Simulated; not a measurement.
The system is LuSi2Rh2.

```
Lu Rh Si
1.0
    -2.00250    2.00250    4.91500
     2.00250   -2.00250    4.91500
     2.00250    2.00250   -4.91500
Lu Rh Si
1 2 2
Cartesian
  0.0000 0.0000 0.0000
  2.0025 0.0000 2.4575
  0.0000 2.0025 2.4575
  0.0000 0.0000 6.2715
  0.0000 0.0000 3.5585
```

| Quantity | Value |
| --- | --- |
| Program | unnamed code |
| Task | relaxation of cell and atoms |
| Functional | PBE |
| Potentials or basis | built-in PAW |
| Cutoff | 420 eV (not typed: the program's choice for these potentials) |
| k mesh | 9 × 9 × 9 |
| Occupations | fermi-dirac, width 0.05 eV |
| Spin | no spin polarisation |

At the start: volume 15.77 Å³/atom.

Q: How do energy, volume and symmetry change on relaxing?

A: It ends after 6 steps and the volume is 16.11 Å³/atom (+2.1 %); space group I4/mmm (No. 139, to 0.05 Å).

The path:
```tsv
step	energy change (eV)	largest force (eV/Å)	volume (Å³)
1	0.0000	3.4306	78.84
2	-0.6582	0.5328	79.18
3	-0.6808	0.0495	80.87
4	-0.6815	0.0830	80.38
5	-0.6818	0.0009	80.53
6	-0.6827	0.0006	80.53
```

Final structure:
```cif
data_structure
_symmetry_space_group_name_H-M 'P 1'
_symmetry_Int_Tables_number 1
_cell_length_a 5.7164
_cell_length_b 5.7164
_cell_length_c 5.7164
_cell_angle_alpha 138.706
_cell_angle_beta 138.706
_cell_angle_gamma 59.824
_cell_volume 80.53
loop_
_atom_site_label
_atom_site_type_symbol
_atom_site_fract_x
_atom_site_fract_y
_atom_site_fract_z
_atom_site_occupancy
Lu1 Lu 0.00000 0.00000 0.00000 1
Rh1 Rh 0.25000 0.75000 0.50000 1
Rh2 Rh 0.75000 0.25000 0.50000 1
Si1 Si 0.62036 0.62036 0.00000 1
Si2 Si 0.37964 0.37964 0.00000 1
```

Caveat: the plane-wave basis is chosen anew once the cell has moved, so the energies of steps on either side of that aren't comparable.

Cost: the PBE cell relaxation behind this (5 atoms in its input) needed 22 s of wall time on 2 threads of Intel Xeon 6975P-C (Granite Rapids), with a peak memory of 0.57 GiB. Launch command: `dft run input.yaml --threads 2 --pin off --max-ram 5632MiB --backend cpu --events-out ev --progress --plain --runs-dir out`. The host was shared, and the program was a development build.
